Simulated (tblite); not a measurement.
**C3H7I (2-iodopropane): GFN1-xTB**

What is the electronic atomisation energy of C3H7I (2-iodopropane) at GFN1-xTB? The job is set up through a Python script.

The calculation is run with tblite 0.8.0.

13 further runs of the same task are left out: 13 set aside as unsound or not needed.

**What was measured.**

CRC Handbook of Chemistry and Physics quotes, for the gas at 298.15 K: atomisation enthalpy 3823.66 kJ/mol.

The runs below are set against these values where they give the same quantity.

## 1. The system as given

C3H7I has 11 atoms, charge 0, and is taken as a singlet. As SMILES, `CC(C)I`. The shape was relaxed beforehand at GFN1-xTB.

Bond lengths: C1–C2 1.522 Å, C2–C3 1.522 Å, C2–I4 2.177 Å, C1–H5 1.089 Å, C1–H6 1.090 Å, C1–H7 1.093 Å, C2–H8 1.092 Å, C3–H9 1.090 Å, C3–H10 1.089 Å, C3–H11 1.093 Å. Some angles: C1–C2–C3 111.4°, C1–C2–I4 110.3°, C3–C2–I4 110.3°, C1–C2–H8 109.1°, C3–C2–H8 109.1°, I4–C2–H8 106.5°, C2–C1–H5 110.4°, C2–C1–H6 110.6°, C2–C1–H7 109.9°, C2–C3–H9 110.6°.

## 2. The harmonic vibrations at GFN1-xTB

Contents of geom.xyz:

```xyz
11
start geometry
C      0.029895     0.884595    -0.943852
C     -0.240694    -0.444698    -0.253719
C      0.411081    -0.499582     1.120581
I     -2.384055    -0.788528    -0.088493
H     -0.429561     0.899552    -1.931352
H     -0.377208     1.710315    -0.360328
H      1.106564     1.033447    -1.056506
H      0.156576    -1.254343    -0.869930
H      0.015255     0.285216     1.765142
H      0.221027    -1.462904     1.592143
H      1.491151    -0.363081     1.026335
```

Contents of run.py:

```python
import json
import numpy as np
from tblite.interface import Calculator
from tblite.interface import symbols_to_numbers
from ase.data import atomic_masses

symbols = list(map(str, np.loadtxt("geom.xyz", skiprows=2, usecols=0, dtype=str, ndmin=1)))
numbers = np.array(symbols_to_numbers(symbols))
positions = np.loadtxt("geom.xyz", skiprows=2, usecols=(1, 2, 3), ndmin=2) / 0.529177210903

calculator = Calculator("GFN1-xTB", numbers, positions, charge=0, uhf=0)
calculator.set("verbosity", 0)
calculator.set("accuracy", 0.01)
res = calculator.singlepoint()
h = 0.005  # bohr
n = positions.size
H, D = np.zeros((n, n)), np.zeros((n, 3))
for a in range(n):
    g, d = [], []
    for sign in (1, -1):
        x = positions.ravel().copy()
        x[a] += sign * h
        calculator.update(x.reshape(-1, 3))
        y = calculator.singlepoint()
        g.append(y.get('gradient').ravel())
        d.append(y.get('dipole'))
    H[a], D[a] = (g[0] - g[1]) / (2 * h), (d[0] - d[1]) / (2 * h)
mass = np.repeat(atomic_masses[numbers], 3)
H = (H + H.T) / 2 / np.sqrt(np.outer(mass, mass))
# project out translations and rotations
com = positions - atomic_masses[numbers] @ positions / atomic_masses[numbers].sum()
T = [np.tile(v, len(numbers)) for v in np.eye(3)] + [np.cross(com, v).ravel() for v in np.eye(3)]
U, sv, _ = np.linalg.svd((np.array(T) * np.sqrt(mass)).T)
Q = U[:, (sv > 1e-3 * sv.max()).sum():]
w, V = np.linalg.eigh(Q.T @ H @ Q)
freq = np.sign(w) * np.sqrt(np.abs(w)) * 5140.487
inten = (((Q @ V).T / np.sqrt(mass)) @ D) ** 2
inten = inten.sum(axis=1) * 974.88
print(f"E = {res.get('energy'):.8f} Eh, max gradient {np.abs(res.get('gradient')).max():.2e} Eh/bohr")
print("mode   frequency/cm^-1   IR/(km/mol)")
for i, (v, s) in enumerate(zip(freq, inten), 1):
    print(f"{i:4d} {v:14.2f} {s:14.3f}")
zpe = freq[freq > 0].sum() / 2 / 219474.63
print(f"imaginary modes: {(freq < -10).sum()}, zero-point energy {zpe:.6f} Eh = {zpe * 27.211386:.4f} eV")
out = {k: np.asarray(res.get(k)).tolist() for k in ("energy", "gradient", "charges", "dipole", "orbital-energies", "orbital-occupations")}
out.update(symbols=symbols, positions=(positions * 0.529177210903).tolist(), frequencies=freq.tolist(), intensities=inten.tolist(), zpe=zpe)
json.dump(out, open("results.json", "w"))
```

Run with:

```bash
$ python run.py
```

The log of the run:

```text
E = -14.06948158 Eh, max gradient 2.38e-05 Eh/bohr
mode   frequency/cm^-1   IR/(km/mol)
   1         213.85          0.000
   2         223.55          0.013
   3         252.28          0.016
   4         272.10          0.269
   5         388.71          1.543
   6         569.08          4.271
   7         925.94          1.924
   8         937.07          5.900
   9         970.87          0.030
  10        1035.58          9.364
  11        1135.40          3.018
  12        1161.63         34.484
  13        1228.61         52.928
  14        1314.15          0.396
  15        1387.12         26.309
  16        1393.85          9.839
  17        1467.95          2.912
  18        1471.14         13.103
  19        1475.12          1.958
  20        1480.28          9.648
  21        3021.31          8.352
  22        3022.21         24.661
  23        3028.69         18.389
  24        3066.76          4.534
  25        3068.14         33.096
  26        3084.82         10.226
  27        3086.97         27.984
imaginary modes: 0, zero-point energy 0.092683 Eh = 2.5220 eV
```

Wall time 0.36 s (1 thread of Arm Neoverse V2, shared host).

## 3. The C atom: a single-point energy at GFN1-xTB

Contents of geom.xyz:

```xyz
1

C      0.000000     0.000000     0.000000
```

Contents of job.py:

```python
import json
import numpy as np
from tblite.interface import Calculator
from tblite.interface import symbols_to_numbers

symbols = list(map(str, np.loadtxt("geom.xyz", skiprows=2, usecols=0, dtype=str, ndmin=1)))
numbers = np.array(symbols_to_numbers(symbols))
positions = np.loadtxt("geom.xyz", skiprows=2, usecols=(1, 2, 3), ndmin=2) / 0.5291772

xtb = Calculator("GFN1-xTB", numbers, positions, charge=0, uhf=2)
xtb.set("verbosity", 0)
xtb.set("accuracy", 0.1)
xtb.add("spin-polarization", 1.0)
result = xtb.singlepoint()

print(f"E(total): {result.get('energy') * 2625.4996:.8f} kJ/mol")
eps = np.atleast_2d(result.get("orbital-energies")) * 27.211386
occ = np.atleast_2d(result.get("orbital-occupations"))
filled = occ.sum(axis=0) if eps.shape[0] == 1 else occ[0]
homo = np.nonzero(filled > 0.5)[0].max()
print(f"HOMO {eps[0, homo]:.4f} eV")
if homo + 1 < eps.shape[1]:
    print(f"LUMO {eps[0, homo + 1]:.4f} eV, gap {eps[0, homo + 1] - eps[0, homo]:.4f} eV")
mu = result.get("dipole") * 2.541746
print(f"Dipole moment: {np.linalg.norm(mu):.4f} D, components " + " ".join(f"{c:.4f}" for c in mu))
q = result.get("charges")
print("Charges:", " ".join(f"{s}{i + 1}={c:+.4f}" for i, (s, c) in enumerate(zip(symbols, q))))
out = {k: np.asarray(result.get(k)).tolist() for k in ("energy", "gradient", "charges", "dipole", "orbital-energies", "orbital-occupations")}
out.update(symbols=symbols, positions=(positions * 0.529177210903).tolist())
json.dump(out, open("results.json", "w"))
```

Run with:

```bash
$ python job.py
```

The log of the run:

```text
E(total): -4685.65511807 kJ/mol
HOMO -11.2868 eV
Dipole moment: 0.0000 D, components 0.0000 0.0000 0.0000
Charges: C1=+0.0000
```


## 4. The H atom: the energy at GFN1-xTB

Contents of run.py:

```python
import json
import numpy as np
from tblite.interface import Calculator

symbols = ["H"]
numbers = np.array([1])
positions = np.array([
    [0.000000, 0.000000, 0.000000],
]) / 0.529177210903  # angstrom to bohr

calc = Calculator("GFN1-xTB", numbers, positions, charge=0, uhf=1)
calc.set("verbosity", 0)
calc.set("accuracy", 0.1)
calc.add("spin-polarization", 1.0)
wfn = calc.singlepoint()

print(f"Total energy: {wfn.get('energy') * 2625.4996:.8f} kJ/mol")
eps = np.atleast_2d(wfn.get("orbital-energies")) * 27.211386
occ = np.atleast_2d(wfn.get("orbital-occupations"))
filled = occ.sum(axis=0) if eps.shape[0] == 1 else occ[0]
homo = np.nonzero(filled > 0.5)[0].max()
print(f"HOMO {eps[0, homo]:.4f} eV")
if homo + 1 < eps.shape[1]:
    print(f"LUMO {eps[0, homo + 1]:.4f} eV, gap {eps[0, homo + 1] - eps[0, homo]:.4f} eV")
mu = wfn.get("dipole") * 2.541746
print(f"Dipole moment: {np.linalg.norm(mu):.4f} D, components " + " ".join(f"{c:.4f}" for c in mu))
q = wfn.get("charges")
print("Charges:", " ".join(f"{s}{i + 1}={c:+.4f}" for i, (s, c) in enumerate(zip(symbols, q))))
out = {k: np.asarray(wfn.get(k)).tolist() for k in ("energy", "gradient", "charges", "dipole", "orbital-energies", "orbital-occupations")}
out.update(symbols=symbols, positions=(positions * 0.529177210903).tolist())
json.dump(out, open("results.json", "w"))
```

Run the same way, it converges to -0.43724 Eh (log not shown).

## 5. The I atom: the energy at GFN1-xTB

Contents of calc.py:

```python
# GFN1-xTB single point
import json
import numpy as np
from tblite.interface import Calculator

symbols = ["I"]
numbers = np.array([53])
positions = np.array([  # bohr
    [0.000000, 0.000000, 0.000000],
])

calc = Calculator("GFN1-xTB", numbers, positions, charge=0, uhf=1)
calc.set("accuracy", 0.1)
calc.add("spin-polarization", 1.0)
wfn = calc.singlepoint()

print(f"Total energy: {wfn.get('energy') * 27.211386:.8f} eV")
eps = np.atleast_2d(wfn.get("orbital-energies")) * 27.211386
occ = np.atleast_2d(wfn.get("orbital-occupations"))
filled = occ.sum(axis=0) if eps.shape[0] == 1 else occ[0]
homo = np.nonzero(filled > 0.5)[0].max()
print(f"HOMO {eps[0, homo]:.4f} eV")
if homo + 1 < eps.shape[1]:
    print(f"LUMO {eps[0, homo + 1]:.4f} eV, gap {eps[0, homo + 1] - eps[0, homo]:.4f} eV")
mu = wfn.get("dipole") * 2.541746
print(f"Dipole moment: {np.linalg.norm(mu):.4f} D, components " + " ".join(f"{c:.4f}" for c in mu))
q = wfn.get("charges")
print("Charges:", " ".join(f"{s}{i + 1}={c:+.4f}" for i, (s, c) in enumerate(zip(symbols, q))))
out = {k: np.asarray(wfn.get(k)).tolist() for k in ("energy", "gradient", "charges", "dipole", "orbital-energies", "orbital-occupations")}
out.update(symbols=symbols, positions=(positions * 0.529177210903).tolist())
json.dump(out, open("results.json", "w"))
```

Run the same way, it converges to -3.89149 Eh (log not shown).

## 6. Summary of results

At GFN1-xTB:

| quantity | value |
| --- | --- |
| molecule: total energy | -14.06948 Eh |
| molecule: dipole moment | 1.00 D |
| molecule: HOMO energy | -11.03 eV |
| molecule: LUMO energy | -6.45 eV |
| molecule: HOMO–LUMO gap | 4.58 eV |
| molecule: largest force on an atom | 0.001 eV/Å |
| molecule: lowest harmonic wavenumber | 214 cm⁻¹ |
| molecule: highest harmonic wavenumber | 3087 cm⁻¹ |
| molecule: zero-point energy | 243.3 kJ/mol |
| C atom: total energy | -1.78467 Eh |
| C atom: dipole moment | 0.00 D |
| C atom: HOMO energy (as the program lists it) | -11.29 eV |
| C atom: largest force on an atom | 0.000 eV/Å |
| H atom: total energy | -0.43724 Eh |
| H atom: dipole moment | 0.00 D |
| H atom: HOMO energy (as the program lists it) | -12.87 eV |
| H atom: largest force on an atom | 0.000 eV/Å |
| I atom: total energy | -3.89149 Eh |
| I atom: dipole moment | 0.00 D |
| I atom: HOMO energy (as the program lists it) | -11.92 eV |
| I atom: LUMO energy (as the program lists it) | -2.25 eV |
| I atom: largest force on an atom | 0.000 eV/Å |
| electronic atomisation energy | 47.981 eV |

**Reading.** Taking the molecule apart into free atoms costs 47.98 eV (4629 kJ/mol), before zero-point energy and without spin-orbit coupling. With the thermal term of GFN1-xTB and the atoms' spin-orbit lowering this is an atomisation enthalpy of 4407 kJ/mol at 298 K; the measured one is 3824 kJ/mol (CRC Handbook of Chemistry and Physics), an error of +583 kJ/mol. Tight-binding and semi-empirical models aren't fitted to free atoms, so this value can be far from the true one. All 27 modes (molecule) are real, so the shape is a minimum at this level. Mulliken charges (molecule) run from -0.09 on C1 to +0.03 on H7.
